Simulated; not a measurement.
# PdPt2: a trial structure relaxed, part 2 of 2

Where does this trial cell of PdPt2 go when cell and atoms are let free?

DFT PBE, scalar-relativistic, plane waves, PAW. Earlier steps stand in the parts before.

**5. Full relaxation**

The end of the coarse run is the new start.

Contents of input.yaml:

```yaml
crystal:
  lattice:
    - [2.6938348443, 0.0, 0.0]
    - [0.0, 2.6938348443, 0.0]
    - [0.0, 0.0, 30.51806368]
  atoms:
    - { symbol: Pd, position: [0.5, 0.5, 0.2949073078], spin: 0.3 }
    - { symbol: Pt, position: [0.0, 0.0, 0.3609505928], spin: 0.31 }
    - { symbol: Pt, position: [0.0, 0.0, 0.2288640228], spin: 0.31 }
  periodic: [true, true, false]
basis:
  ecutwfc: 420
kpoints:
  mp_grid: { grid: [18, 18, 1] }
hamiltonian:
  xc: pbe
scf:
  occupations: { method: gaussian, width: 0.1 }
output:
  forces: true
  stress: true
  eigenvalues: true
  populations: true
  write_density: true
  write_potential: true
  elf: true
  volumetric_format: npy
magnetization:
  spin_polarized: true
relax:
  adjacent_minimum: "off"
  f_tol: 0.01
  max_steps: 80
  cell: { stress_2d_tol: 0.02 }
```

The run is started by

```sh
dft run input.yaml --threads 1 --pin off --max-ram 2560MiB --backend cpu --events-out ev --progress --plain --runs-dir out
```

The log of the run:

```text
Warning: crystal.periodic: the lattice vector that does not repeat stood 0.000° off the slab's normal, 30.518 Å along it as the deck builds it. The run solves the slab on a vector along the normal, 31.862 Å long, with every atom where it was (on the deck's vector they left 26.49 Å outside them, and the widest stretch free of ions among them is 2.02 Å). A fractional position that the run reports is one of the run's cell, which starts as this one, and not of the deck's: it goes into a deck with that cell's vectors. The slab on that cell runs as it stands in a deck that lists each atom with its symbol and moment, types crystal.periodic and leaves out crystal.checkpoint, crystal.saddle_side, crystal.structure_sha256, crystal.space_group, crystal.setting, crystal.reduce_to_primitive, crystal.supercell, crystal.defects and each atom's wyckoff. Where those keys changed the vectors of the plane, lay the indices of each lattice_plane and lattice_line anew on these rows. Along the normal they count this vector already. An outside_sphere can name other atoms there (type this run's as sites). In the order of the run's atom list the slab is: crystal.lattice: [[2.6938348443, 0.0, 0.0], [0.0, 2.6938348443, 0.0], [0.0, 0.0, 31.86205270906556]]; position: [0.5, 0.5, 0.2824676765592392]; position: [0.0, 0.0, 0.34572515703829587]; position: [0.0, 0.0, 0.21921019608018252];
Warning: RAYON_NUM_THREADS=1 ignored (pool sized by the plan → 1); use --threads N
crystal.periodic: the lattice vector that does not repeat stood 0.000° off the slab's normal, 30.518 Å along it as the deck builds it. The run solves the slab on a vector along the normal, 31.862 Å long, with every atom where it was (on the deck's vector they left 26.49 Å outside them, and the widest stretch free of ions among them is 2.02 Å). A fractional position that the run reports is one of the run's cell, which starts as this one, and not of the deck's: it goes into a deck with that cell's vectors. The slab on that cell runs as it stands in a deck that lists each atom with its symbol and moment, types crystal.periodic and leaves out crystal.checkpoint, crystal.saddle_side, crystal.structure_sha256, crystal.space_group, crystal.setting, crystal.reduce_to_primitive, crystal.supercell, crystal.defects and each atom's wyckoff. Where those keys changed the vectors of the plane, lay the indices of each lattice_plane and lattice_line anew on these rows. Along the normal they count this vector already. An outside_sphere can name other atoms there (type this run's as sites). In the order of the run's atom list the slab is: crystal.lattice: [[2.6938348443, 0.0, 0.0], [0.0, 2.6938348443, 0.0], [0.0, 0.0, 31.86205270906556]]; position: [0.5, 0.5, 0.2824676765592392]; position: [0.0, 0.0, 0.34572515703829587]; position: [0.0, 0.0, 0.21921019608018252];
Engine: dft, aarch64-unknown-linux-gnu
Pseudopotentials: kind: paw
Pseudopotential: Pd, paw, valence charge 18, recommended cutoff 420 eV (normal), Pd.paw
Pseudopotential: Pt, paw, valence charge 18, recommended cutoff 420 eV (normal), Pt.paw
Functional definition: PBE
  parameter kappa = 0.804
  parameter beta = 0.06672455060314922
  exchange = pbe_x(kappa = kappa, mu = beta*pi^2/3)
  correlation = pbe_c(beta = beta)
Crystal: 3 atoms, lattice volume = 231.215 Å³
Basis set: ecut = 420 eV, 4583 PW (Γ), exchange–correlation on 40×40×432 points (8 copies of the dense FFT grid, shifted against one another)
Bands: 33, of which v1, the nominal top of the filled ones, is band 27 counted from 1 (26 counted from 0)
Symmetry: 16 space group operations
Space group: P4/mmm (ITA 123), of the structure as read, at distance tolerance 6.1e-5 Å
Magnetic group: BNS 123.339 (UNI 999), of the structure as read, at distance tolerance 6.1e-5 Å
k-points: 55 of 324
Non-local potential: Pd, projectors of the file, l = 0: 2, l = 1: 2, l = 2: 2, l = 3: 1
Non-local potential: Pt, projectors of the file, l = 0: 3, l = 1: 2, l = 2: 2, l = 3: 1
PAW form: soft (Blöchl's): semilocal exchange-correlation on the pseudo side does not see the compensation charge
PAW one-centre angular grid: Pd, 590 points (default); XC on 64 Gauss nodes
PAW one-centre angular grid: Pt, 590 points (default); XC on 64 Gauss nodes
Initial density: superposition of atomic densities (neutral atoms: chi_scale 0, normalization atom)
Starting moments: Σ|m| = 0.92 μB on 3 of 3 sites
Initial wavefunctions: pseudopotential atomic-orbital guess
Functional: x = pbe(κ = 0.804, μ = 0.2195149727645171), c = pbe(β = 0.06672455060314922)
SCF iter   1: F=—  HF=-32021.096509 eV  |F-HF|=—  |Δ(HF+E_count)|=         —  Δρ=4.75e-2 (↑4.63e-2 ↓4.75e-2)  dr2=4.58e1  dr2_m=1.56e-2  M=0.619 μB ∫|m|=0.637 μB  β_m=0.30  ethr=3.10e-3  ⟨swp⟩=15.2  Hψ=28037  notcnv=0
Mixer restart at iter 1: flushing history
preconditioner: auto → LDOS  [metal: Δε(μ)=0.016 eV  Ē_g=6.960 eV  σ=0.100 eV  W_gap=0.09  n_scr=20 (ndim 8)  ℏωp=13.4 eV  f_vac=0.750  D(μ)=3.96/eV (n_scr^D=16)]
spin=Collinear: LDOS preconditioning applied to the charge; magnetization (m = ρ↑ − ρ↓) channel mixes plain (no charge-response kernel on spin).
SCF iter   2: F=—  HF=-32018.603832 eV  |F-HF|=—  |Δ(HF+E_count)|=    2.49e0  Δρ=2.91e-2 (↑2.78e-2 ↓2.91e-2)  dr2=2.01e1  dr2_m=9.55e-3  M=0.607 μB ∫|m|=0.625 μB  β_m=0.45  ethr=3.10e-3  ⟨swp⟩=3.4  Hψ=8771  notcnv=0  defer=87
SCF iter   3: F=—  HF=-32017.336424 eV  |F-HF|=—  |Δ(HF+E_count)|=    1.27e0  Δρ=8.11e-3 (↑8.11e-3 ↓6.47e-3)  dr2=1.23e0  dr2_m=3.39e-3  M=0.555 μB ∫|m|=0.580 μB  β_m=0.51  ethr=3.10e-3  ⟨swp⟩=3.1  Hψ=6964  notcnv=0  defer=87
SCF iter   4: F=—  HF=-32017.295201 eV  |F-HF|=—  |Δ(HF+E_count)|=   4.12e-2  Δρ=3.06e-3 (↑3.06e-3 ↓2.14e-3)  dr2=6.10e-2  dr2_m=4.09e-3  M=0.478 μB ∫|m|=0.510 μB  β_m=0.62  ethr=2.27e-3  ⟨swp⟩=2.7  Hψ=6121  notcnv=0  defer=88
SCF iter   5: F=—  HF=-32017.322578 eV  |F-HF|=—  |Δ(HF+E_count)|=         —  Δρ=2.35e-3 (↑2.34e-3 ↓2.35e-3)  dr2=5.98e-3  dr2_m=9.88e-3  M=0.294 μB ∫|m|=0.323 μB  β_m=0.62  ethr=1.13e-4  ⟨swp⟩=3.3  Hψ=8183  notcnv=0  defer=88
SCF iter   6: F=—  HF=-32017.322785 eV  |F-HF|=—  |Δ(HF+E_count)|=   2.07e-4  Δρ=1.63e-3 (↑1.36e-3 ↓1.63e-3)  dr2=3.03e-3  dr2_m=4.44e-3  M=0.234 μB ∫|m|=0.257 μB  β_m=0.60  ethr=1.11e-5  ⟨swp⟩=3.2  Hψ=7532  notcnv=0  defer=88
SCF iter   7: F=—  HF=-32017.323049 eV  |F-HF|=—  |Δ(HF+E_count)|=   2.64e-4  Δρ=7.72e-4 (↑7.19e-4 ↓7.72e-4)  dr2=2.72e-4  dr2_m=1.11e-3  M=0.126 μB ∫|m|=0.138 μB  β_m=0.90  ethr=5.61e-6  ⟨swp⟩=3.1  Hψ=7551  notcnv=0  defer=88
SCF iter   8: F=—  HF=-32017.323230 eV  |F-HF|=—  |Δ(HF+E_count)|=   1.81e-4  Δρ=2.47e-4 (↑2.47e-4 ↓2.37e-4)  dr2=6.34e-4  dr2_m=4.71e-6  M=0.013 μB ∫|m|=0.015 μB  β_m=0.82  ethr=5.04e-7  ⟨swp⟩=3.8  Hψ=9376  notcnv=0  defer=88
SCF iter   9: F=—  HF=-32017.323138 eV  |F-HF|=—  |Δ(HF+E_count)|=   9.13e-5  Δρ=1.23e-4 (↑1.06e-4 ↓1.23e-4)  dr2=3.62e-4  dr2_m=8.97e-7  M=0.005 μB ∫|m|=0.005 μB  β_m=0.77  ethr=5.04e-7  ⟨swp⟩=3.3  Hψ=7460  notcnv=0  defer=88
SCF iter  10: F=—  HF=-32017.323150 eV  |F-HF|=—  |Δ(HF+E_count)|=   1.16e-5  Δρ=8.79e-5 (↑6.49e-5 ↓8.79e-5)  dr2=1.39e-4  dr2_m=1.10e-6  M=0.004 μB ∫|m|=0.005 μB  β_m=0.67  ethr=5.04e-7  ⟨swp⟩=1.2  Hψ=3887  notcnv=0  defer=88
SCF iter  11: F=—  HF=-32017.323158 eV  |F-HF|=—  |Δ(HF+E_count)|=   8.43e-6  Δρ=2.07e-5 (↑1.95e-5 ↓2.07e-5)  dr2=1.30e-5  dr2_m=9.96e-8  M=0.001 μB ∫|m|=0.001 μB  β_m=0.66  ethr=2.58e-7  ⟨swp⟩=2.5  Hψ=5578  notcnv=0  defer=88
SCF iter  12: F=—  HF=-32017.323070 eV  |F-HF|=—  |Δ(HF+E_count)|=   8.87e-5  Δρ=9.58e-6 (↑5.79e-6 ↓9.58e-6)  dr2=8.72e-7  dr2_m=2.82e-8  M=0.001 μB ∫|m|=0.001 μB  β_m=0.83  ethr=2.41e-8  ⟨swp⟩=2.8  Hψ=6037  notcnv=0  defer=88
SCF iter  13: F=—  HF=-32017.323070 eV  |F-HF|=—  |Δ(HF+E_count)|=   4.63e-7  Δρ=2.41e-6 (↑2.00e-6 ↓2.41e-6)  dr2=4.26e-8  dr2_m=1.57e-9  M=0.000 μB ∫|m|=0.000 μB  β_m=0.91  ethr=1.61e-9  ⟨swp⟩=3.4  Hψ=8195  notcnv=0  defer=88
SCF iter  14: F=—  HF=-32017.323070 eV  |F-HF|=—  |Δ(HF+E_count)|=   3.36e-8  Δρ=1.90e-6 (↑1.84e-6 ↓1.90e-6)  dr2=4.91e-8  dr2_m=1.54e-10  M=-0.000 μB ∫|m|=0.000 μB  β_m=0.91  ethr=7.89e-11  ⟨swp⟩=3.5  Hψ=8706  notcnv=0  defer=88
SCF iter  15: F=-32017.323070 eV  HF=-32017.323070 eV  |F-HF|=3.02e-10  |Δ(HF+E_count)|=   5.24e-9  Δρ=3.39e-7 (↑3.39e-7 ↓3.15e-7)  dr2=2.11e-9  dr2_m=1.05e-11  M=-0.000 μB ∫|m|=0.000 μB  ethr=7.89e-11  ⟨swp⟩=23.0  Hψ=39649  notcnv=0
WARN: the starting moments were not kept: the SCF closed with an absolute magnetisation of 3.5e-5 μB, where they sum to 0.92 μB in size (3 sites). That is at most 0.1 of that sum. Measured as dr2_m measures the in/out step, that magnetisation stands 2.4e-10 eV from none, at or under the dr2_threshold of 1.0e-7 eV: it is no larger than a step whose dr2_m would equal this threshold. The system may hold no moment; this SCF shows only that its start led to no more than that. To try another start: raise the starting moments (crystal.atoms[].spin, magnetization.per_species, magnetization.initial_magnetization, or on a non-collinear deck that types none of these the spinor_matrix: blocks that start its atoms; where the total moment is fixed, keep their sum and leave initial_magnetization as it is; typed ones take the place of any that the run laid by itself, positive ones on a crystal's lanthanoids without a Hubbard term where scf.initial_density.shell_occupations: [] is typed) or, if the notice of its spin-set hold's release reads "site moments contracting" or "site moments show no strong build", lengthen the hold (scf.mixing.spin_hold: { on: { confirm: 4 } }). Each may lead to a state that holds a moment. A second SCF, from the converged charge density, with the starting moments and any scf.initial_density.shell_occupations laid on it anew, would have followed, and was not run: the deck does not ask for one (magnetization.retry_lost_moments is false, the default). To let it run, set magnetization.retry_lost_moments: true and run the deck again, where that key's refused combinations let it; where memory then withholds it, that run's warning says so.
SCF 1 converged in 15 iterations: F = -32017.323070 eV  dr2 = 2.11e-9
relax step   1: F+E_penalty+E_count = -32017.32307011 eV  Δ(F+E_penalty+E_count) = +0.000e0 eV  max|allowed force component| = 1.604e-1 eV/Å  Δτ_max = 0.0000 Å  P = -0.753 N/m  Ω = 231.215 Å³  fix = [c, alpha, beta]  reactions: c +0.000 N/m  (15 SCF iters, dr2 threshold 1.00e-7 eV, accepted)
[... 21 lines left out ...]
relax step   2: F+E_penalty+E_count = -32017.33324015 eV  Δ(F+E_penalty+E_count) = -1.017e-2 eV  max|allowed force component| = 6.441e-2 eV/Å  Δτ_max = 0.0551 Å  P = -0.877 N/m  Ω = 228.306 Å³  energy of the carried Pulay correction = +2.839e-4 eV  fix = [c, alpha, beta]  reactions: c +0.000 N/m  (9 SCF iters, dr2 threshold 3.00e-7 eV, accepted)
[... 18 lines left out ...]
relax step   3: F+E_penalty+E_count = -32017.33360617 eV  Δ(F+E_penalty+E_count) = -3.660e-4 eV  max|allowed force component| = 3.685e-2 eV/Å  Δτ_max = 0.0036 Å  P = +0.874 N/m  Ω = 226.150 Å³  energy of the carried Pulay correction = +4.966e-4 eV  fix = [c, alpha, beta]  reactions: c +0.000 N/m  (9 SCF iters, dr2 threshold 3.00e-7 eV, accepted)
[... 16 lines left out ...]
relax step   4: F+E_penalty+E_count = -32017.33446663 eV  Δ(F+E_penalty+E_count) = -8.605e-4 eV  max|allowed force component| = 1.035e-4 eV/Å  Δτ_max = 0.0017 Å  P = -0.013 N/m  Ω = 227.400 Å³  energy of the carried Pulay correction = +3.731e-4 eV  fix = [c, alpha, beta]  reactions: c +0.000 N/m  (8 SCF iters, dr2 threshold 3.00e-7 eV, accepted)
[... 17 lines left out ...]
relax step   5: F+E_penalty+E_count = -32017.33407254 eV  Δ(F+E_penalty+E_count) = +3.941e-4 eV  max|allowed force component| = 4.749e-5 eV/Å  Δτ_max = 0.0000 Å  P = -0.005 N/m  Ω = 227.400 Å³  fix = [c, alpha, beta]  reactions: c +0.000 N/m  stress off target by 5.09e-3 N/m on what of the cell is left free  SCF on the basis re-selected at this cell (its energy is not comparable with the rows above)  (10 SCF iters)
basis re-selected at this cell: Δ(F+E_penalty+E_count) = +3.941e-4 eV, ΔP = +0.008 N/m vs the last step (what re-selecting the basis moved, of the pressure what is left beyond the Pulay correction that the steps carried, after the strain that the cell walked since its last selection, with what the two solves' SCF thresholds leave and, on support functions, any second-order correction that the steps lacked; it is no measure of the basis error at this ecutwfc). The dense FFT grid was sized anew with the basis: this SCF ran on 18×18×216 points, the steps before it on 20×20×216, so part of this shift can come from that change (see relax.cell in the input reference). This SCF's stress stands 5.09e-3 N/m from its target on what of the cell is left free (relax.cell.stress_2d_tol is 2.00e-2 N/m) and its largest allowed force component is 4.75e-5 eV/Å (relax.f_tol is 1.00e-2 eV/Å): within both
WARN: The output density's exchange-correlation potential varies sharply where the density is thin. Do not read a vacuum level from v_tot or v_xc, or from such a field of the output density. On a cell that repeats whose density bears no net charge and no dipole along the vacuum's axis use v_es (v_loc + v_h of the components); under efield.dipole_correction with no amplitude use v_es + v_field, which holds any external_charges[].barrier, or the levels of the report's work_function block, which leave it out; under a non-zero efield.amplitude the vacuum is tilted and has no level; on a cell that repeats and bears such a dipole with no correction it is tilted too, and efield.dipole_correction with no amplitude gives each side of its ramp a level where efield: is served; in a cell that repeats whose density bears a net charge (total_charge, or a fill off its count) it is curved and has none; of a slab under crystal.periodic whose density bears no net charge use v_es, which has a level on each side, short of where the two are joined; of another it falls or rises all the way out and has none; of a slab beside external_charges read slab_vacuum_level instead, which it has where they leave it neutral. The grid or the basis barely resolves most such structure, and the values can differ between equally converged runs; as a rule a tighter scf.convergence.dr2_threshold does not remove it. Where the density itself ripples (under the LDA too) a higher basis.ecutwfc lessens it. The files hold the spikes' plane waves up to the density's cutoff. Files: v_tot_of_output_density and the like, and their columns of v_z.tsv (output.write_potential); v_xc_of_output_density and the like, and their columns of v_comp_z.tsv (output.write_potential_components). Measured: with its Gaussian average of σ = 0.25 Å subtracted twice, the exchange-correlation potential is over 0.1 eV at 11 of the grid points where the equally averaged density (valence and model cores) is under 1e-3 e/Å³, and 0.169 eV at the most among them, at an averaged density of 1.3e-9 e/Å³. The input density's (outcome.potential() and, of a run that writes arrays, v_tot and v_xc) is over 0.1 eV, so measured, at 13 points of its own thin density, 0.179 eV at the most. See output.write_potential in the manual, Limitations
SCF converged after 10 iterations
Magnetization: -0.0000 μB (27.0000 up, 27.0000 down)
Absolute magnetization: 0.0000 μB (∫|ρ↑−ρ↓|, with the PAW one-centre terms)
Spin contamination: 0.0000 ħ² per cell (⟨S²⟩ above its minimum at these occupations)
Per-site moments (μB) at R_I (Å): [(-7.71545551497137e-7, 1.1020007297028191), (-8.548167673031202e-7, 1.1020007297028191), (-8.548167676090379e-7, 1.1020007297028191)]
Free energy (F): -32017.334073 eV
Harris-Foulkes:  -32017.334073 eV  (|F-HF|=2.18e-11)
Internal energy: -32017.304189 eV  (E = F + TS)
E sigma→0 (E₀):  -32017.319131 eV
Entropy (-TS):   -0.029883 eV (-9.961 meV/atom)
Fermi energy:    -5.729696 eV
--- Per-component energies (eV) ---
  E_band       = -1875.695166
  E_kinetic    = 1787.333764
  E_local      = -225548.170550  (includes V_loc(G=0)·N_el)
  E_nonlocal   = 618.594431
  E_hartree    = 111494.326685
  E_xc         = -690.056182
  E_vxc        = -814.177147  (∫ρ·V_xc dr)
  E_paw        = -22658.995265  (= ΣΔE_a)
  E_vpaw       = -907.929634  (= ΣTr[D̂ρ^β])
  E_aug_tail   = 0.000600  (compensation charges beyond the density's cutoff)
  E_ewald      = 102979.662329
  E_smearing   = -0.029883  (= −TS)
  E_closure    = 0.000000  (closes the sum)
  Σ components = -32017.334073   (vs F -32017.334073, Δ=0.00e0)
--- Forces (eV/Å), atoms counted from 1 ---
  atom   1  Pd    -0.00000000     0.00000000     0.00000000
  atom   2  Pt    -0.00000000     0.00000000    -0.00004749
  atom   3  Pt    -0.00000000     0.00000000     0.00004749
  max |Σ_I F_I| component: 6.78e-21 eV/Å
--- 2D stress c σ (N/m, compression-positive) ---
       -0.005093       0.000000       0.000000
        0.000000      -0.005093       0.000000
        0.000000       0.000000       0.000000
  P = ½ c Tr σ = -0.0051 N/m
--- Band table (eV; the first three rows and the last of 110) ---
  k-point 0 ↑: bands = ["-103.5072", "-103.5072", "-90.0544", "-57.6460", "-57.6460", "-57.6451", "-57.6451", "-57.5609", "-57.5503", "-55.8439", "-55.5938", "-55.5938", "-13.5640", "-12.4798", "-11.4190", "-11.2446", "-10.8091", "-9.7332", "-8.1928", "-8.0603", "-8.0603", "-7.9220", "-6.5022", "-6.5022", "-6.4341", "-5.9022", "-5.5356", "-5.5356", "-5.4866", "-5.3515", "-4.0144", "-0.1705", "-0.0111"]
[... 3 lines left out ...]
--- Relaxed structure (4 steps of the walk, 4 accepted, 1 SCFs on fresh bases) ---
  F+E_penalty+E_count = -32017.33407254 eV   max|allowed force component| = 4.749e-5 eV/Å   (the final SCF, on the basis selected at the relaxed cell)
  cell:  # Å, volume = 227.3996 Å³
    - [2.6715169204916833, -2.535872876199941e-34, 0.0]
    - [-2.535872876199941e-34, 2.671516920491683, 0.0]
    - [0.0, 0.0, 31.86205270906556]
  atoms:
    - { symbol: Pd, position: [0.5, 0.5, 0.2824676765592392] }
    - { symbol: Pt, position: [6.737470493077814e-36, 1.1170935532564253e-36, 0.34728954909294457] }
    - { symbol: Pt, position: [6.737470493077814e-36, 1.1170935532564253e-36, 0.21764580402553388] }
--- Löwdin populations: 3 sites ---
  site symbol       q [e]    m [muB]
     0     Pd     17.2615    -0.0000
     1     Pt     18.1078    -0.0000
     2     Pt     18.1078    -0.0000
  spilling = 0.009683 (of n_electrons = 54.000000)
```

Wall time 14 min (1 thread of Arm Neoverse N1, shared host); peak memory 0.88 GiB.

Relaxation path:

```
step  energy from step 1 (eV/cell)  largest force component (eV/Å)  area (Å²)
   1                        0.0000                          0.1604      7.257
   2                       -0.0102                          0.0644      7.165
   3                       -0.0105                          0.0368      7.098
   4                       -0.0114                          0.0001      7.137
   5                       -0.0110                          0.0000      7.137
```

Step 1 is the start. The plane-wave basis is chosen anew at step 5, where the geometry repeats and the energy can jump. The program itself set the box along c to 31.9 Å, to cut off the images.

```
                                                 before            after
                                 a (Å)            2.694            2.672
                                 b (Å)            2.694            2.672
                                 γ (°)             90.0             90.0
                        area (Å²/atom)             2.42             2.38
thickness between outermost nuclei (Å)             4.03             4.13
                 shortest distance (Å)            2.694            2.672
                           layer group  p4/mmm (No. 61)  p4/mmm (No. 61)
```

Per atom:

```
atom  Löwdin electrons
 Pd1             17.26
 Pt2             18.11
 Pt3             18.11
```

The Löwdin counts miss 0.52 of the 54 electrons, which the atomic orbitals do not span, so they are no charges.

Density in a lattice plane of the grid's cell (edges 2.67 and 31.86 Å, at 0.000 of the third edge), which holds Pt.

Ten even steps from ' ' (0.00 e/Å³) to '@' (11.84 e/Å³):
```
            
            
            
            
            
            
            
            
            
            
            
            
@@**..  ..**
            
            
++::      ::
            
            
            
            
```
Columns run along the first of these edges and rows up along the second, over one cell in 6 and 20 even steps from the bottom left corner. Atoms in the plane (fractional): Pt at (0.00, 0.35), Pt at (0.00, 0.22).

ELF in the same plane.

Ten even steps from ' ' (0.00) to '@' (0.67):
```
            
            
            
            
            
            
            
            
            
            
            
::::......::
@@@@++==++@@
--::::::::::
++==------==
@@%%======%%
....      ..
            
            
            
```
Columns run along the first of these edges and rows up along the second, over one cell in 6 and 20 even steps from the bottom left corner. Atoms in the plane (fractional): Pt at (0.00, 0.35), Pt at (0.00, 0.22).

Both are smooth fields of the valence electrons: close to the nuclei they are not physical.

**6. Results**

The summary covers parts 1 to 2. Changes of volume or cell count from the first structure of part 1.

| quantity | value |
| --- | --- |
| symmetry at the end (tolerance 0.05 Å) | layer group p4/mmm (No. 61) |
| relaxed cell | a = 2.672 Å, b = 2.672 Å, γ = 90.0° |
| area | 2.38 Å²/atom |
| thickness between outermost nuclei | 4.13 Å |
| energy over the elements | +0.52 eV/atom |
| gap on the mesh | none (metal) |

The layer group p4/mmm (No. 61) is kept, and the area per atom shrinks by 32.2 % from the first guess. With a positive formation energy it can't be a ground state. No finished test with a distortion of lower symmetry is shown, so the end may be a saddle point. Spin-orbit coupling is left out for Pt. Other magnetic orders were not searched.
